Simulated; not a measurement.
**C3H4BF: a spread of methods and bases**

How do the results and run time of C3H4BF respond when the settings are drawn wide?

Program: an electronic-structure code, Gaussian basis. Level of theory: the settings change from run to run. These are calculated values, not measurements.

## Step 1: The geometry

An earlier PBE0-D4 in a triple-zeta def2 set relaxation fixed the geometry.

SMILES `BC1(F)C=C1`, 9 atoms, charge 0, spin multiplicity 1.

Atoms are counted from 1 here; the program's logs count them from 0.

Bond lengths: B1–C2 1.529 Å, B1–H6 1.195 Å, B1–H7 1.193 Å, C2–F3 1.396 Å, C2–C4 1.498 Å, C2–C5 1.498 Å, C4–C5 1.282 Å, C4–H8 1.076 Å, C5–H9 1.076 Å. Angles: C2–B1–H6 117.8°, C2–B1–H7 121.4°, H6–B1–H7 120.8°, B1–C2–F3 115.6°, B1–C2–C4 123.8°, B1–C2–C5 123.8°, F3–C2–C4 113.7°, F3–C2–C5 113.7°, C4–C2–C5 50.7°, C2–C4–C5 64.7°, C2–C4–H8 142.7°, C5–C4–H8 152.4°, C2–C5–C4 64.7°, C2–C5–H9 142.7°, C4–C5–H9 152.4°.

## Step 2: wPBEh/def2-TZVP

Options: a grid of angular degree 11, high accuracy.

in.yaml reads:

```yaml
crystal:
  periodic: [false, false, false]
  atoms:
    - {symbol: B, position_ang: [0.314901, 0.700338, -1.247595]}
    - {symbol: C, position_ang: [0.422674, -0.147170, 0.020899]}
    - {symbol: F, position_ang: [1.679924, -0.699517, 0.273105]}
    - {symbol: C, position_ang: [-0.710339, -0.947104, 0.586639]}
    - {symbol: C, position_ang: [-0.386547, 0.096099, 1.257695]}
    - {symbol: H, position_ang: [-0.743398, 1.193492, -1.500957]}
    - {symbol: H, position_ang: [1.253733, 0.867514, -1.965122]}
    - {symbol: H, position_ang: [-1.274067, -1.852580, 0.444361]}
    - {symbol: H, position_ang: [-0.468383, 0.742628, 2.113974]}
basis:
  gaussian: {orbitals: def2-TZVP, final_grid: {core_spheres: 5, valence_spheres: 4, degree: 11}}
hamiltonian: {xc: {name: wPBEh}}
accuracy: high
```

Run with:

```bash
> dft run in.yaml --threads 2 --pin off --events-out ev --progress --plain --max-ram 4352MiB
```

What it wrote:

```text
Functional definition: wPBEh
  name "wPBEh"
  cite "Heyd, Scuseria & Ernzerhof, J. Chem. Phys. 118, 8207 (2003) doi:10.1063/1.1564060"
  cite "Krukau, Vydrov, Izmaylov & Scuseria, J. Chem. Phys. 125, 224106 (2006) doi:10.1063/1.2404663"
  cite "Heyd & Scuseria, J. Chem. Phys. 120, 7274 (2004) doi:10.1063/1.1668634"
  cite "Ernzerhof & Perdew, J. Chem. Phys. 109, 3313 (1998) doi:10.1063/1.476928"
  cite "Perdew, Burke & Ernzerhof, Phys. Rev. Lett. 77, 3865 (1996) doi:10.1103/PhysRevLett.77.3865"
  parent pbe
  parameter a = 0.25
  parameter omega = 0.11/bohr
  exchange = wpbe_x - a*pbe_x_sr(omega) + a*exact_x_sr(omega)
  correlation = pbe_c
3186 factors; integrals over basis functions are off by at most 3.8e-9 eV
100 factors; integrals over basis functions are off by at most 2.2e-9 eV
mean field evaluation 1: about -6556.1153 eV, gradient 4.8e1 eV
mean field evaluation 2: about -6554.5892 eV, gradient 5.4e1 eV
mean field evaluation 4: about -6561.5153 eV, gradient 2.6e0 eV
mean field evaluation 8: about -6561.7695 eV, gradient 2.9e-1 eV
mean field evaluation 16: about -6561.7697 eV, gradient 5.5e-5 eV
mean field -6561.76973626 eV, -241.1405900803 hartree, gradient 1.1e-8 eV, S^2 0.000000; 0 other end points of the search recorded, 0 dependent functions left out
reference -6561.76974071 eV, -241.1405902440 hartree; 18, 18 occupied and 161, 161 virtual orbitals, 3186 factors
Total energy: -6561.76974071 eV, -241.1405902440 hartree
```

Run time: 7.5 s. Hardware: 2 threads of Intel Xeon at 2.60GHz, shared host; peak memory 0.87 GiB.

## Step 3: BLYP/6-31++G**

Options: charge -1, multiplicity 2, restricted open-shell orbitals, atoms shaken by 0.15 Å, D3(BJ) with three-body dispersion.

in.yaml reads:

```yaml
crystal:
  periodic: [false, false, false]
  atoms:
    - {symbol: B, position_ang: [0.433546, 0.813360, -1.182337]}
    - {symbol: C, position_ang: [0.514784, -0.282341, -0.002333]}
    - {symbol: F, position_ang: [1.779469, -0.519324, 0.338225]}
    - {symbol: C, position_ang: [-0.851906, -0.919468, 0.593065]}
    - {symbol: C, position_ang: [-0.333918, 0.376171, 1.362565]}
    - {symbol: H, position_ang: [-0.636474, 1.077983, -1.406223]}
    - {symbol: H, position_ang: [1.420617, 1.212481, -1.818528]}
    - {symbol: H, position_ang: [-1.348590, -1.882713, 0.419068]}
    - {symbol: H, position_ang: [-0.318905, 0.658187, 1.913347]}
basis:
  gaussian: {orbitals: "6-31++G**"}
total_charge: -1
magnetization: {spin_polarized: false, initial_magnetization: 1}
hamiltonian: {xc: {name: BLYP}, dispersion: d3bjatm}
```

Launched as before.

What it wrote, cut to the lines that bear on the results:

```text
Functional definition: BLYP
  name "BLYP"
  cite "Becke, Phys. Rev. A 38, 3098 (1988) doi:10.1103/PhysRevA.38.3098"
  cite "Lee, Yang & Parr, Phys. Rev. B 37, 785 (1988) doi:10.1103/PhysRevB.37.785"
[...]
1145 factors; their error is unknown
[...]
mean field -6550.71347228 eV, -240.7342798731 hartree, gradient 2.0e-5 eV, S^2 0.750000; 8 other end points of the search recorded, 0 dependent functions left out
reference -6550.71382166 eV, -240.7342927128 hartree; 19, 18 occupied and 100, 101 virtual orbitals, 1145 factors
Total energy: -6551.04656507 eV, -240.7465208076 hartree
```

Run time: 7 s. Hardware: 2 threads of Intel Xeon at 2.60GHz, shared host.

## Step 4: PBE-QIDH/aug-cc-pVDZ

Options: multiplicity 3, density fitting with cc-pVTZ-jkfit, a grid of angular degree 11, high accuracy.

in.yaml reads:

```yaml
crystal:
  periodic: [false, false, false]
  atoms:
    - {symbol: B, position_ang: [0.314901, 0.700338, -1.247595]}
    - {symbol: C, position_ang: [0.422674, -0.147170, 0.020899]}
    - {symbol: F, position_ang: [1.679924, -0.699517, 0.273105]}
    - {symbol: C, position_ang: [-0.710339, -0.947104, 0.586639]}
    - {symbol: C, position_ang: [-0.386547, 0.096099, 1.257695]}
    - {symbol: H, position_ang: [-0.743398, 1.193492, -1.500957]}
    - {symbol: H, position_ang: [1.253733, 0.867514, -1.965122]}
    - {symbol: H, position_ang: [-1.274067, -1.852580, 0.444361]}
    - {symbol: H, position_ang: [-0.468383, 0.742628, 2.113974]}
basis:
  gaussian: {orbitals: aug-cc-pVDZ, fitting: {mean_field: cc-pVTZ-jkfit}, final_grid: {core_spheres: 5, valence_spheres: 4, degree: 11}}
magnetization: {spin_polarized: true, initial_magnetization: 2}
hamiltonian: {xc: {name: PBE-QIDH}}
accuracy: high
```

The command is unchanged.

What it wrote, cut to the lines that bear on the results:

```text
Functional definition: PBE-QIDH
  name "PBE-QIDH"
  cite "Brémond, Sancho-García, Pérez-Jiménez & Adamo, J. Chem. Phys. 141, 031101 (2014) doi:10.1063/1.4890314"
  cite "Perdew, Burke & Ernzerhof, Phys. Rev. Lett. 77, 3865 (1996) doi:10.1103/PhysRevLett.77.3865"
[...]
515 factors; integrals over basis functions are off by at most 2.5e-1 eV
[...]
mean field -6545.73520230 eV, -240.5513318260 hartree, gradient 7.2e-8 eV, S^2 2.017921; 0 other end points of the search recorded, 0 dependent functions left out
5 core orbitals not correlated: weight in the atoms' cores, before any rotation towards them, 1.000 or more for the frozen orbitals, at most 0.000 for the correlated occupied ones
reference -6545.73520637 eV, -240.5513319756 hartree; 14, 12 occupied and 132, 134 virtual orbitals, 515 factors
second order -19.75529273 eV of doubles, -0.00000000 eV of singles
Total energy: -6552.32030395 eV, -240.7933298480 hartree
```

It took 4.4 s on 2 threads of Intel Xeon at 2.60GHz, shared host.

⟨S²⟩ 2.018.

## Step 5: PBE0/aug-pcseg-2

This run has finite nuclei, D3(BJ) with three-body dispersion, the search for lower states set to light.

in.yaml: that of step 4 with these lines changed.

```diff
@@ -13,5 +13,4 @@
 basis:
-  gaussian: {orbitals: aug-cc-pVDZ, fitting: {mean_field: cc-pVTZ-jkfit}, final_grid: {core_spheres: 5, valence_spheres: 4, degree: 11}}
-magnetization: {spin_polarized: true, initial_magnetization: 2}
-hamiltonian: {xc: {name: PBE-QIDH}}
-accuracy: high
+  gaussian: {orbitals: aug-pcseg-2, nuclear_model: gaussian}
+hamiltonian: {xc: {name: PBE0}, dispersion: d3bjatm}
+scf: {lower_state_search: light}
```

Same command.

What it wrote:

```text
Functional definition: PBE0
  name "PBE0"
  cite "Adamo & Barone, J. Chem. Phys. 110, 6158 (1999) doi:10.1063/1.478522"
  cite "Perdew, Burke & Ernzerhof, Phys. Rev. Lett. 77, 3865 (1996) doi:10.1103/PhysRevLett.77.3865"
  parent pbe
  parameter a = 0.25
  parameter kappa = 0.804
  parameter beta = 0.06672455060314922
  exchange = (1 - a)*pbe_x(kappa = kappa, mu = beta*pi^2/3) + a*exact_x
  correlation = pbe_c(beta = beta)
1243 factors; their error is unknown
mean field evaluation 1: about -6555.3144 eV, gradient 5.0e1 eV
mean field evaluation 2: about -6554.5083 eV, gradient 5.2e1 eV
mean field evaluation 4: about -6561.1066 eV, gradient 2.5e0 eV
mean field evaluation 8: about -6561.1177 eV, gradient 3.3e-2 eV
mean field evaluation 16: about -6561.0993 eV, gradient 1.5e-4 eV
mean field -6561.09925917 eV, -241.1159505019 hartree, gradient 1.5e-5 eV, S^2 0.000000; 0 other end points of the search recorded, 0 dependent functions left out
reference -6561.09930482 eV, -241.1159521794 hartree; 18, 18 occupied and 304, 304 virtual orbitals, 1243 factors
Total energy: -6561.23217276 eV, -241.1208349861 hartree
```

Wall time 6 s (2 threads of Intel Xeon at 2.60GHz, shared host); peak memory 0.66 GiB.

## Step 6: r2SCAN/def2-SVP

This run has the search for lower states set to full.

in.yaml: that of step 5 with these lines changed.

```diff
@@ -13,4 +13,4 @@
 basis:
-  gaussian: {orbitals: aug-pcseg-2, nuclear_model: gaussian}
-hamiltonian: {xc: {name: PBE0}, dispersion: d3bjatm}
-scf: {lower_state_search: light}
+  gaussian: {orbitals: def2-SVP}
+hamiltonian: {xc: {name: r2SCAN}}
+scf: {lower_state_search: full}
```

The command is unchanged.

What it wrote:

```text
Functional definition: r2SCAN
  name "r2SCAN"
  cite "Furness, Kaplan, Ning, Perdew & Sun, J. Phys. Chem. Lett. 11, 8208 (2020) doi:10.1021/acs.jpclett.0c02405"
  cite "Furness, Kaplan, Ning, Perdew & Sun, J. Phys. Chem. Lett. 11, 9248 (2020) doi:10.1021/acs.jpclett.0c03077"
  parent r2scan
  parameter k0 = 0.174
  parameter k1 = 0.065
  parameter a1 = 4.9479
  exchange = r2scan_x(k0 = k0, k1 = k1, a1 = a1)
  correlation = r2scan_c
1008 factors; their error is unknown
mean field evaluation 1: about -6553.2325 eV, gradient 3.9e1 eV
mean field evaluation 2: about -6552.5457 eV, gradient 4.4e1 eV
mean field evaluation 4: about -6557.3727 eV, gradient 2.1e0 eV
mean field evaluation 8: about -6557.3855 eV, gradient 2.8e-2 eV
mean field evaluation 16: about -6557.3265 eV, gradient 7.9e-5 eV
mean field -6557.32654014 eV, -240.9773056346 hartree, gradient 2.5e-5 eV, S^2 0.000000; 0 other end points of the search recorded, 0 dependent functions left out
reference -6557.32654888 eV, -240.9773059556 hartree; 18, 18 occupied and 72, 72 virtual orbitals, 1008 factors
Total energy: -6557.32654888 eV, -240.9773059556 hartree
```

It took 1.8 s on 2 threads of Intel Xeon at 2.60GHz, shared host.

## Step 7: BLYP/STO-3G

Options: density fitting with cc-pVTZ-jkfit, high accuracy.

in.yaml: that of step 6 with these lines changed.

```diff
@@ -13,4 +13,5 @@
 basis:
-  gaussian: {orbitals: def2-SVP}
-hamiltonian: {xc: {name: r2SCAN}}
-scf: {lower_state_search: full}
+  gaussian: {orbitals: STO-3G, fitting: {mean_field: cc-pVTZ-jkfit}}
+hamiltonian: {xc: {name: BLYP}}
+accuracy: high
+output: {forces: true}
```

The command is unchanged.

What it wrote, cut to the lines that bear on the results:

```text
Functional definition: BLYP
  name "BLYP"
  cite "Becke, Phys. Rev. A 38, 3098 (1988) doi:10.1103/PhysRevA.38.3098"
  cite "Lee, Yang & Parr, Phys. Rev. B 37, 785 (1988) doi:10.1103/PhysRevB.37.785"
[...]
515 factors; integrals over basis functions are off by at most 7.9e-4 eV
[...]
mean field -6475.54740612 eV, -237.9719778914 hartree, gradient 2.1e-8 eV, S^2 0.000000; 0 other end points of the search recorded, 0 dependent functions left out
[...]
reference -6475.54744988 eV, -237.9719794993 hartree; 18, 18 occupied and 11, 11 virtual orbitals, 515 factors
Total energy: -6475.54744988 eV, -237.9719794993 hartree
Atom 0 at     0.314901     0.700338    -1.247595 Å, force    -0.600131     0.841560    -1.015470 eV/Å
Atom 1 at     0.422674    -0.147170     0.020899 Å, force     2.763272     0.598165    -2.262978 eV/Å
Atom 2 at     1.679924    -0.699517     0.273105 Å, force     1.464502    -0.581453     0.198414 eV/Å
Atom 3 at    -0.710339    -0.947104     0.586639 Å, force    -2.197788    -2.470175    -0.428206 eV/Å
Atom 4 at    -0.386547     0.096099     1.257695 Å, force    -0.786485     2.069445     2.488378 eV/Å
Atom 5 at    -0.743398     1.193492    -1.500957 Å, force     0.416464    -0.095982    -0.054580 eV/Å
Atom 6 at     1.253733     0.867514    -1.965122 Å, force    -0.321123    -0.046771     0.228286 eV/Å
Atom 7 at    -1.274067    -1.852580     0.444361 Å, force    -0.569305    -0.801766     0.008662 eV/Å
Atom 8 at    -0.468383     0.742628     2.113974 Å, force    -0.169405     0.486977     0.837495 eV/Å
Dipole moment:    -0.218720    -0.064879     0.206349 e Å
```

It took 1.2 s on 2 threads of Intel Xeon at 2.60GHz, shared host.

Largest force 3.621 eV/Å, dipole 1.48 D.

## Step 8: revPBE0/def2-mTZVP

Options: D4 dispersion.

in.yaml: that of step 7 with these lines changed.

```diff
@@ -13,5 +13,4 @@
 basis:
-  gaussian: {orbitals: STO-3G, fitting: {mean_field: cc-pVTZ-jkfit}}
-hamiltonian: {xc: {name: BLYP}}
-accuracy: high
+  gaussian: {orbitals: def2-mTZVP}
+hamiltonian: {xc: {name: revPBE0}, dispersion: d4}
 output: {forces: true}
```

Launched as before.

What it wrote, cut to the lines that bear on the results:

```text
Functional definition: revPBE0
  name "revPBE0"
  cite "Zhang & Yang, Phys. Rev. Lett. 80, 890 (1998) doi:10.1103/PhysRevLett.80.890"
  cite "Adamo & Barone, J. Chem. Phys. 110, 6158 (1999) doi:10.1063/1.478522"
  cite "Perdew, Burke & Ernzerhof, Phys. Rev. Lett. 77, 3865 (1996) doi:10.1103/PhysRevLett.77.3865"
[...]
990 factors; integrals over basis functions are off by at most 9.5e-4 eV
[...]
mean field -6565.22868702 eV, -241.2677041760 hartree, gradient 6.4e-6 eV, S^2 0.000000; 0 other end points of the search recorded, 0 dependent functions left out
[...]
reference -6565.22872365 eV, -241.2677055223 hartree; 18, 18 occupied and 89, 89 virtual orbitals, 990 factors
Total energy: -6565.60176131 eV, -241.2814144035 hartree
Atom 0 at     0.314901     0.700338    -1.247595 Å, force    -0.025218     0.095268    -0.131600 eV/Å
Atom 1 at     0.422674    -0.147170     0.020899 Å, force    -0.105076     0.040576    -0.011367 eV/Å
Atom 2 at     1.679924    -0.699517     0.273105 Å, force     0.319176    -0.119788     0.032131 eV/Å
Atom 3 at    -0.710339    -0.947104     0.586639 Å, force    -0.134034    -0.141435    -0.043910 eV/Å
Atom 4 at    -0.386547     0.096099     1.257695 Å, force    -0.044986     0.137975     0.132830 eV/Å
Atom 5 at    -0.743398     1.193492    -1.500957 Å, force     0.018394    -0.002163    -0.007354 eV/Å
Atom 6 at     1.253733     0.867514    -1.965122 Å, force    -0.019847     0.001252     0.006730 eV/Å
Atom 7 at    -1.274067    -1.852580     0.444361 Å, force    -0.012912    -0.034078    -0.006795 eV/Å
Atom 8 at    -0.468383     0.742628     2.113974 Å, force     0.004503     0.022393     0.029335 eV/Å
Dipole moment:    -0.470201     0.021673     0.193147 e Å
```

Run time: 2.1 s. Hardware: 2 threads of Intel Xeon at 2.60GHz, shared host.

Largest force 0.342 eV/Å, dipole 2.44 D.

## Step 9: wB97/STO-3G

This run has unrestricted orbitals, a grid of angular degree 23, finite nuclei, relativity set to scalar.

in.yaml: that of step 8 with these lines changed.

```diff
@@ -13,4 +13,4 @@
 basis:
-  gaussian: {orbitals: def2-mTZVP}
-hamiltonian: {xc: {name: revPBE0}, dispersion: d4}
-output: {forces: true}
+  gaussian: {orbitals: STO-3G, final_grid: {core_spheres: 8, valence_spheres: 7, degree: 23}, nuclear_model: gaussian}
+magnetization: {spin_polarized: true, initial_magnetization: 0}
+hamiltonian: {xc: {name: wB97}, pseudopotentials: {relativity: scalar}}
```

Same command.

What it wrote, cut to the lines that bear on the results:

```text
Functional definition: wB97
  name "wB97"
  cite "Chai & Head-Gordon, J. Chem. Phys. 128, 084106 (2008) doi:10.1063/1.2834918"
  cite "Becke, J. Chem. Phys. 107, 8554 (1997) doi:10.1063/1.475007"
[...]
  # The coefficients of nought are those of the uniform gas.
[...]
      + integral(e_c_pw_opposite_spin*poly(b97_u_opposite, 1, cos1, cos2, cos3, cos4))
399 factors; integrals over basis functions are off by at most 8.7e-5 eV
182 factors; integrals over basis functions are off by at most 4.6e-6 eV
[...]
mean field -6481.43707698 eV, -238.1884193032 hartree, gradient 2.5e-5 eV, S^2 0.000000; 0 other end points of the search recorded, 0 dependent functions left out
reference -6481.43707310 eV, -238.1884191606 hartree; 18, 18 occupied and 11, 11 virtual orbitals, 399 factors
Total energy: -6481.43707310 eV, -238.1884191606 hartree
Relativity: scalar
```

Wall time 0.7 s (2 threads of Intel Xeon at 2.60GHz, shared host).

⟨S²⟩ 0.000.

## Step 10: wB97X/6-31G*

Set apart from the defaults: charge +1, multiplicity 2.

in.yaml: that of step 9 with these lines changed.

```diff
@@ -13,4 +13,5 @@
 basis:
-  gaussian: {orbitals: STO-3G, final_grid: {core_spheres: 8, valence_spheres: 7, degree: 23}, nuclear_model: gaussian}
-magnetization: {spin_polarized: true, initial_magnetization: 0}
-hamiltonian: {xc: {name: wB97}, pseudopotentials: {relativity: scalar}}
+  gaussian: {orbitals: "6-31G*"}
+total_charge: 1
+magnetization: {spin_polarized: true, initial_magnetization: 1}
+hamiltonian: {xc: {name: wB97X}}
```

The command is unchanged.

What it wrote, cut to the lines that bear on the results:

```text
Functional definition: wB97X
  name "wB97X"
  cite "Chai & Head-Gordon, J. Chem. Phys. 128, 084106 (2008) doi:10.1063/1.2834918"
  cite "Becke, J. Chem. Phys. 107, 8554 (1997) doi:10.1063/1.475007"
[...]
  # The coefficients of nought are those of the uniform gas.
[...]
      + exact_x_lr(omega)
[...]
      + integral(e_c_pw_opposite_spin*poly(b97_u_opposite, 1, cos1, cos2, cos3, cos4))
826 factors; integrals over basis functions are off by at most 9.0e-4 eV
201 factors; integrals over basis functions are off by at most 3.3e-6 eV
[...]
mean field -6553.72370581 eV, -240.8449039151 hartree, gradient 2.5e-6 eV, S^2 0.757080; 8 other end points of the search recorded, 0 dependent functions left out
reference -6553.72368698 eV, -240.8449032231 hartree; 18, 17 occupied and 65, 66 virtual orbitals, 826 factors
Total energy: -6553.72368698 eV, -240.8449032231 hartree
```

Run time: 29 s. Hardware: 2 threads of Intel Xeon at 2.60GHz, shared host.

⟨S²⟩ 0.757.

## Step 11: All runs side by side

```tsv
level	charge	multiplicity	geometry	functions	energy (eV)	time
wPBEh/def2-TZVP	0	1	relaxed	179	-6561.770	7.5 s
BLYP/6-31++G**	-1	2	shaken	119	-6551.047	7 s
PBE-QIDH/aug-cc-pVDZ	0	3	relaxed	151	-6552.320	4.4 s
PBE0/aug-pcseg-2	0	1	relaxed	322	-6561.232	6 s
r2SCAN/def2-SVP	0	1	relaxed	90	-6557.327	1.8 s
BLYP/STO-3G	0	1	relaxed	29	-6475.547	1.2 s
revPBE0/def2-mTZVP	0	1	relaxed	107	-6565.602	2.1 s
wB97/STO-3G	0	1	relaxed	29	-6481.437	0.7 s
wB97X/6-31G*	1	2	relaxed	83	-6553.724	29 s
```

## Step 12: Summary of results

| quantity | value |
| --- | --- |
| runs | 9 |
| quickest | wB97/STO-3G, 0.7 s |
| slowest | wB97X/6-31G*, 29 s |
| spread of total energies, same state and geometry | 90.1 eV |
| dipole, same state and geometry | 1.48 to 2.44 D |

wB97X/6-31G* took 41 times as long as wB97/STO-3G. The jobs differ in tasks and options as well as level. Total energies at one charge and spin differ by 90 eV between levels, so only differences within one level mean anything. At the PBE0-D4/def2-TZVP geometry and in the same state, runs without warnings or point charges leave forces up to 3.62 eV/Å (BLYP/STO-3G).
